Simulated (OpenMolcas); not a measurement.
# Te⁴⁺: RASSCF and RASPT2 terms and fine-structure levels, part 2 of 3

Aim: the low terms and levels of Te⁴⁺, with their order and spacing, then second-order correlation under several settings.

OpenMolcas 26.06; ANO-R1, X2C, active space 2 electrons in 9 orbitals (RAS2 5s 5p; RAS3 5d, at most 2 electrons), orbitals: per spin and parity.

**9. CASPT2: IPEA 0.4, real shift 0.4 (closed shells correlated: 4s 4p 4d), extended multistate**

Contents of a.inp:

```
>>> COPY JOB001 $Project.JobIph
&CASPT2
XMultistate=3 1 2 3
Frozen=8 6
IPEA=0.4
Shift=0.4
MaxIter=60
WThr=0.0 0.3 0.05
PrWF=0.5
NoMix
>>> COPY JOB002 $Project.JobIph
&CASPT2
XMultistate=7 1 2 3 4 5 6 7
Frozen=8 6
IPEA=0.4
Shift=0.4
MaxIter=60
WThr=0.0 0.3 0.05
PrWF=0.5
NoMix
>>> COPY JOB003 $Project.JobIph
&CASPT2
XMultistate=3 1 2 3
Frozen=8 6
IPEA=0.4
Shift=0.4
MaxIter=60
WThr=0.0 0.3 0.05
PrWF=0.5
NoMix
>>> COPY JOB004 $Project.JobIph
&CASPT2
XMultistate=3 1 2 3
Frozen=8 6
IPEA=0.4
Shift=0.4
MaxIter=60
WThr=0.0 0.3 0.05
PrWF=0.5
NoMix
```

Standard output:

```text
Orbital specifications:
      -----------------------

      Symmetry species                           1   2
                                                ag  au
      Frozen orbitals                            8   6
      Inactive orbitals                          6   3
      Active orbitals                            6   3
      Secondary orbitals                         1  10
      Deleted orbitals                           0   0
      Number of basis functions                 21  22
Type of calculation                        XMS-CASPT2
      Fock operator                              state-average
      IPEA shift                                 0.40
      Real shift                                 0.40
      Imaginary shift                            0.00
      The input orbitals will be transformed to quasi-canonical
      The input states will be rotated to diagonalize the Fock operator
Reference energy:       -6786.8622543772
      E2 (Non-variational):      -0.3452119099
      Shift correction:          -0.0183506987
      E2 (Variational):          -0.3635626086
      Total energy:           -6787.2258169857
      Residual norm:              0.0000000600
      Reference weight:           0.95614
      Contributions to the CASPT2 correlation energy
      Active & Virtual Only:         -0.0001866986
      One Inactive Excited:          -0.0534517736
      Two Inactive Excited:          -0.2915734377
Reference energy:       -6786.8622543772
      E2 (Non-variational):      -0.3452186276
      Shift correction:          -0.0183519159
      E2 (Variational):          -0.3635705436
      Total energy:           -6787.2258249207
      Residual norm:              0.0000000600
      Reference weight:           0.95613
      Contributions to the CASPT2 correlation energy
      Active & Virtual Only:         -0.0001866986
      One Inactive Excited:          -0.0534592673
      Two Inactive Excited:          -0.2915726617
::    XMS-CASPT2 Root  1     Total energy:  -6787.22582600
::    XMS-CASPT2 Root  2     Total energy:  -6787.22581706
::    XMS-CASPT2 Root  3     Total energy:  -6787.22581007
Orbital specifications:
      -----------------------

      Symmetry species                           1   2
                                                ag  au
      Frozen orbitals                            8   6
      Inactive orbitals                          6   3
      Active orbitals                            6   3
      Secondary orbitals                         1  10
      Deleted orbitals                           0   0
      Number of basis functions                 21  22
Type of calculation                        XMS-CASPT2
      Fock operator                              state-average
      IPEA shift                                 0.40
      Real shift                                 0.40
      Imaginary shift                            0.00
      The input orbitals will be transformed to quasi-canonical
      The input states will be rotated to diagonalize the Fock operator
Reference energy:       -6787.6664348663
      E2 (Non-variational):      -0.3624596794
      Shift correction:          -0.0195060654
      E2 (Variational):          -0.3819657449
      Total energy:           -6788.0484006112
      Residual norm:              0.0000009909
      Reference weight:           0.95350
      Contributions to the CASPT2 correlation energy
      Active & Virtual Only:         -0.0016998536
      One Inactive Excited:          -0.0675465153
      Two Inactive Excited:          -0.2932133105
Reference energy:       -6786.8645132880
      E2 (Non-variational):      -0.3275866239
      Shift correction:          -0.0168767231
      E2 (Variational):          -0.3444633470
      Total energy:           -6787.2089766350
      Residual norm:              0.0000000299
      Reference weight:           0.95952
      Contributions to the CASPT2 correlation energy
      Active & Virtual Only:         -0.0004022212
      One Inactive Excited:          -0.0358899954
      Two Inactive Excited:          -0.2912944073
::    XMS-CASPT2 Root  1     Total energy:  -6788.03892125
::    XMS-CASPT2 Root  2     Total energy:  -6787.20950793
::    XMS-CASPT2 Root  3     Total energy:  -6787.20922925
::    XMS-CASPT2 Root  4     Total energy:  -6787.20896202
::    XMS-CASPT2 Root  5     Total energy:  -6787.20865424
::    XMS-CASPT2 Root  6     Total energy:  -6787.20806498
::    XMS-CASPT2 Root  7     Total energy:  -6787.09229942
Orbital specifications:
      -----------------------

      Symmetry species                           1   2
                                                ag  au
      Frozen orbitals                            8   6
      Inactive orbitals                          6   3
      Active orbitals                            6   3
      Secondary orbitals                         1  10
      Deleted orbitals                           0   0
      Number of basis functions                 21  22
Type of calculation                        XMS-CASPT2
      Fock operator                              state-average
      IPEA shift                                 0.40
      Real shift                                 0.40
      Imaginary shift                            0.00
      The input orbitals will be transformed to quasi-canonical
      The input states will be rotated to diagonalize the Fock operator
Reference energy:       -6787.3274925224
      E2 (Non-variational):      -0.3334179296
      Shift correction:          -0.0170110409
      E2 (Variational):          -0.3504289705
      Total energy:           -6787.6779214929
      Residual norm:              0.0000000288
      Reference weight:           0.95921
      Contributions to the CASPT2 correlation energy
      Active & Virtual Only:         -0.0001313568
      One Inactive Excited:          -0.0407426376
      Two Inactive Excited:          -0.2925439351
Reference energy:       -6787.3274925224
      E2 (Non-variational):      -0.3333867939
      Shift correction:          -0.0170057394
      E2 (Variational):          -0.3503925333
      Total energy:           -6787.6778850557
      Residual norm:              0.0000000291
      Reference weight:           0.95922
      Contributions to the CASPT2 correlation energy
      Active & Virtual Only:         -0.0001313605
      One Inactive Excited:          -0.0407076310
      Two Inactive Excited:          -0.2925478025
::    XMS-CASPT2 Root  1     Total energy:  -6787.67793799
::    XMS-CASPT2 Root  2     Total energy:  -6787.67792166
::    XMS-CASPT2 Root  3     Total energy:  -6787.67786037
Orbital specifications:
      -----------------------

      Symmetry species                           1   2
                                                ag  au
      Frozen orbitals                            8   6
      Inactive orbitals                          6   3
      Active orbitals                            6   3
      Secondary orbitals                         1  10
      Deleted orbitals                           0   0
      Number of basis functions                 21  22
Type of calculation                        XMS-CASPT2
      Fock operator                              state-average
      IPEA shift                                 0.40
      Real shift                                 0.40
      Imaginary shift                            0.00
      The input orbitals will be transformed to quasi-canonical
      The input states will be rotated to diagonalize the Fock operator
Reference energy:       -6787.1582605849
      E2 (Non-variational):      -0.3669245637
      Shift correction:          -0.0203577270
      E2 (Variational):          -0.3872822908
      Total energy:           -6787.5455428757
      Residual norm:              0.0000001382
      Reference weight:           0.95157
      Contributions to the CASPT2 correlation energy
      Active & Virtual Only:         -0.0011963593
      One Inactive Excited:          -0.0732800706
      Two Inactive Excited:          -0.2924481338
Reference energy:       -6787.1582605849
      E2 (Non-variational):      -0.3668645435
      Shift correction:          -0.0203428513
      E2 (Variational):          -0.3872073948
      Total energy:           -6787.5454679797
      Residual norm:              0.0000001375
      Reference weight:           0.95160
      Contributions to the CASPT2 correlation energy
      Active & Virtual Only:         -0.0011965108
      One Inactive Excited:          -0.0732286150
      Two Inactive Excited:          -0.2924394177
::    XMS-CASPT2 Root  1     Total energy:  -6787.54564483
::    XMS-CASPT2 Root  2     Total energy:  -6787.54554787
::    XMS-CASPT2 Root  3     Total energy:  -6787.54545382
```

Time for this run: 6.3 s (1 thread of Intel Xeon Platinum 8559C (Emerald Rapids), shared host).

XMS-RASPT2: lowest energy less the reference's lowest, -0.3725 hartree; reference weights 0.952 to 0.960.

Spin-free terms, from the roots grouped by L:

| configuration | term | E (eV) | spread (cm-1) |
| --- | --- | --- | --- |
| 5s² | ¹S | 0.0000 | 0 |
| 5s 5p | ³P° | 9.824 | 17 |
| 5s 5p | ¹P° | 13.425 | 42 |
| 5p² | ³P | 22.126 | 3 |
| 5p² | ¹D | 22.587 | 316 |

Fine-structure levels, from the RASSI matrix with the averaged CASPT2 term energies on its diagonal:

```
Configuration  Term  J  E (eV)  Leading %
          5s²    ¹S  0  0.0000        100
        5s 5p   ³P°  0   8.991        100
        5s 5p   ³P°  1   9.330         98
        5s 5p   ³P°  2  10.242        100
        5s 5p   ¹P°  1  13.505         98
          5p²    ³P  0  21.042         95
          5p²    ³P  1  21.720        100
          5p²    ³P  2  22.026         53
          5p²    ¹D  2  23.095         53
```

**10. CASPT2: IPEA 0.5, sigma1 regulariser 0.05 (closed shells correlated: 4d)**

Contents of a.inp:

```
>>> COPY JOB001 $Project.JobIph
&CASPT2
Multistate=3 1 2 3
Frozen=9 9
IPEA=0.5
Sig1=0.05
MaxIter=60
WThr=0.0 0.3 0.05
PrWF=0.5
NoMix
>>> COPY JOB002 $Project.JobIph
&CASPT2
Multistate=7 1 2 3 4 5 6 7
Frozen=9 9
IPEA=0.5
Sig1=0.05
MaxIter=60
WThr=0.0 0.3 0.05
PrWF=0.5
NoMix
>>> COPY JOB003 $Project.JobIph
&CASPT2
Multistate=3 1 2 3
Frozen=9 9
IPEA=0.5
Sig1=0.05
MaxIter=60
WThr=0.0 0.3 0.05
PrWF=0.5
NoMix
>>> COPY JOB004 $Project.JobIph
&CASPT2
Multistate=3 1 2 3
Frozen=9 9
IPEA=0.5
Sig1=0.05
MaxIter=60
WThr=0.0 0.3 0.05
PrWF=0.5
NoMix
```

Standard output:

```text
Orbital specifications:
      -----------------------

      Symmetry species                           1   2
                                                ag  au
      Frozen orbitals                            9   9
      Inactive orbitals                          5   0
      Active orbitals                            6   3
      Secondary orbitals                         1  10
      Deleted orbitals                           0   0
      Number of basis functions                 21  22
Type of calculation                        MS-CASPT2
      Fock operator                              state-specific
      IPEA shift                                 0.50
      Real shift                                 0.00
      Imaginary shift                            0.00
      Sigma^1 regularizer                        0.05
      The input orbitals will be transformed to quasi-canonical
Reference energy:       -6786.8622543772
      E2 (Non-variational):      -0.3086319642
      Shift correction:           0.0000000039
      E2 (Variational):          -0.3086319604
      Total energy:           -6787.1708863375
      Residual norm:              0.0000000821
      Reference weight:           0.95613
      Contributions to the CASPT2 correlation energy
      Active & Virtual Only:         -0.0001922386
      One Inactive Excited:          -0.0545679498
      Two Inactive Excited:          -0.2538717758
Reference energy:       -6786.8622543772
      E2 (Non-variational):      -0.3086319421
      Shift correction:           0.0000000039
      E2 (Variational):          -0.3086319383
      Total energy:           -6787.1708863154
      Residual norm:              0.0000000821
      Reference weight:           0.95613
      Contributions to the CASPT2 correlation energy
      Active & Virtual Only:         -0.0001922385
      One Inactive Excited:          -0.0545679279
      Two Inactive Excited:          -0.2538717758
::    CASPT2 Root  1     Total energy:  -6787.17088634
::    CASPT2 Root  2     Total energy:  -6787.17088632
::    CASPT2 Root  3     Total energy:  -6787.17088635
::    MS-CASPT2 Root  1     Total energy:  -6787.17088635
::    MS-CASPT2 Root  2     Total energy:  -6787.17088634
::    MS-CASPT2 Root  3     Total energy:  -6787.17088632
Orbital specifications:
      -----------------------

      Symmetry species                           1   2
                                                ag  au
      Frozen orbitals                            9   9
      Inactive orbitals                          5   0
      Active orbitals                            6   3
      Secondary orbitals                         1  10
      Deleted orbitals                           0   0
      Number of basis functions                 21  22
Type of calculation                        MS-CASPT2
      Fock operator                              state-specific
      IPEA shift                                 0.50
      Real shift                                 0.00
      Imaginary shift                            0.00
      Sigma^1 regularizer                        0.05
      The input orbitals will be transformed to quasi-canonical
Reference energy:       -6787.6664348663
      E2 (Non-variational):      -0.3119688751
      Shift correction:           0.0000000016
      E2 (Variational):          -0.3119688735
      Total energy:           -6787.9784037398
      Residual norm:              0.0000000260
      Reference weight:           0.95653
      Contributions to the CASPT2 correlation energy
      Active & Virtual Only:         -0.0012880665
      One Inactive Excited:          -0.0561971592
      Two Inactive Excited:          -0.2544836493
Reference energy:       -6786.8645132880
      E2 (Non-variational):      -0.2897468235
      Shift correction:           0.0000000020
      E2 (Variational):          -0.2897468215
      Total energy:           -6787.1542601095
      Residual norm:              0.0000000352
      Reference weight:           0.95983
      Contributions to the CASPT2 correlation energy
      Active & Virtual Only:         -0.0004633098
      One Inactive Excited:          -0.0357157518
      Two Inactive Excited:          -0.2535677619
::    CASPT2 Root  1     Total energy:  -6787.97840374
::    CASPT2 Root  2     Total energy:  -6787.15426011
::    CASPT2 Root  3     Total energy:  -6787.15426456
::    CASPT2 Root  4     Total energy:  -6787.15425426
::    CASPT2 Root  5     Total energy:  -6787.15425440
::    CASPT2 Root  6     Total energy:  -6787.15425418
::    CASPT2 Root  7     Total energy:  -6787.03995806
::    MS-CASPT2 Root  1     Total energy:  -6787.97992716
::    MS-CASPT2 Root  2     Total energy:  -6787.15433400
::    MS-CASPT2 Root  3     Total energy:  -6787.15429789
::    MS-CASPT2 Root  4     Total energy:  -6787.15426155
::    MS-CASPT2 Root  5     Total energy:  -6787.15422729
::    MS-CASPT2 Root  6     Total energy:  -6787.15416792
::    MS-CASPT2 Root  7     Total energy:  -6787.03843350
Orbital specifications:
      -----------------------

      Symmetry species                           1   2
                                                ag  au
      Frozen orbitals                            9   9
      Inactive orbitals                          5   0
      Active orbitals                            6   3
      Secondary orbitals                         1  10
      Deleted orbitals                           0   0
      Number of basis functions                 21  22
Type of calculation                        MS-CASPT2
      Fock operator                              state-specific
      IPEA shift                                 0.50
      Real shift                                 0.00
      Imaginary shift                            0.00
      Sigma^1 regularizer                        0.05
      The input orbitals will be transformed to quasi-canonical
Reference energy:       -6787.3274925224
      E2 (Non-variational):      -0.2941263139
      Shift correction:           0.0000000011
      E2 (Variational):          -0.2941263127
      Total energy:           -6787.6216188351
      Residual norm:              0.0000000376
      Reference weight:           0.95991
      Contributions to the CASPT2 correlation energy
      Active & Virtual Only:         -0.0001449374
      One Inactive Excited:          -0.0398306677
      Two Inactive Excited:          -0.2541507088
Reference energy:       -6787.3274925224
      E2 (Non-variational):      -0.2941262940
      Shift correction:           0.0000000011
      E2 (Variational):          -0.2941262928
      Total energy:           -6787.6216188152
      Residual norm:              0.0000000376
      Reference weight:           0.95991
      Contributions to the CASPT2 correlation energy
      Active & Virtual Only:         -0.0001449374
      One Inactive Excited:          -0.0398306478
      Two Inactive Excited:          -0.2541507088
::    CASPT2 Root  1     Total energy:  -6787.62161884
::    CASPT2 Root  2     Total energy:  -6787.62161882
::    CASPT2 Root  3     Total energy:  -6787.62161852
::    MS-CASPT2 Root  1     Total energy:  -6787.62161884
::    MS-CASPT2 Root  2     Total energy:  -6787.62161882
::    MS-CASPT2 Root  3     Total energy:  -6787.62161852
Orbital specifications:
      -----------------------

      Symmetry species                           1   2
                                                ag  au
      Frozen orbitals                            9   9
      Inactive orbitals                          5   0
      Active orbitals                            6   3
      Secondary orbitals                         1  10
      Deleted orbitals                           0   0
      Number of basis functions                 21  22
Type of calculation                        MS-CASPT2
      Fock operator                              state-specific
      IPEA shift                                 0.50
      Real shift                                 0.00
      Imaginary shift                            0.00
      Sigma^1 regularizer                        0.05
      The input orbitals will be transformed to quasi-canonical
Reference energy:       -6787.1582605849
      E2 (Non-variational):      -0.3303934597
      Shift correction:          -0.0000000110
      E2 (Variational):          -0.3303934707
      Total energy:           -6787.4886540557
      Residual norm:              0.0000001708
      Reference weight:           0.95108
      Contributions to the CASPT2 correlation energy
      Active & Virtual Only:         -0.0013226883
      One Inactive Excited:          -0.0750560213
      Two Inactive Excited:          -0.2540147502
Reference energy:       -6787.1582605849
      E2 (Non-variational):      -0.3303919179
      Shift correction:          -0.0000000110
      E2 (Variational):          -0.3303919289
      Total energy:           -6787.4886525138
      Residual norm:              0.0000001704
      Reference weight:           0.95109
      Contributions to the CASPT2 correlation energy
      Active & Virtual Only:         -0.0013226877
      One Inactive Excited:          -0.0750544801
      Two Inactive Excited:          -0.2540147501
::    CASPT2 Root  1     Total energy:  -6787.48865406
::    CASPT2 Root  2     Total energy:  -6787.48865251
::    CASPT2 Root  3     Total energy:  -6787.48865401
::    MS-CASPT2 Root  1     Total energy:  -6787.48865406
::    MS-CASPT2 Root  2     Total energy:  -6787.48865401
::    MS-CASPT2 Root  3     Total energy:  -6787.48865251
```

Time for this run: 4.5 s (1 thread of Intel Xeon Platinum 8559C (Emerald Rapids), shared host).

SS-RASPT2: lowest energy less the reference's lowest, -0.3120 hartree; reference weights 0.951 to 0.960. These are the single-state energies of the run (the lines without MS-).

Spin-free terms, from the roots grouped by L:

| configuration | term | E (eV) | spread (cm-1) |
| --- | --- | --- | --- |
| 5s² | ¹S | 0.0000 | 0 |
| 5s 5p | ³P° | 9.709 | 0 |
| 5s 5p | ¹P° | 13.327 | 0 |
| 5p² | ³P | 21.974 | 0 |
| 5p² | ¹D | 22.426 | 2 |

Fine-structure levels, from the RASSI matrix with the averaged CASPT2 term energies on its diagonal:

```
Configuration  Term  J  E (eV)      g  Leading %
          5s²    ¹S  0  0.0000               100
        5s 5p   ³P°  0   8.877               100
        5s 5p   ³P°  1   9.216  1.492         98
        5s 5p   ³P°  2  10.127  1.501        100
        5s 5p   ¹P°  1  13.407  1.009         98
          5p²    ³P  0  20.891                94
          5p²    ³P  1  21.569  1.501        100
          5p²    ³P  2  21.871  1.261         52
          5p²    ¹D  2  22.940  1.240         52
```

(Continued in part 3 of 3.)
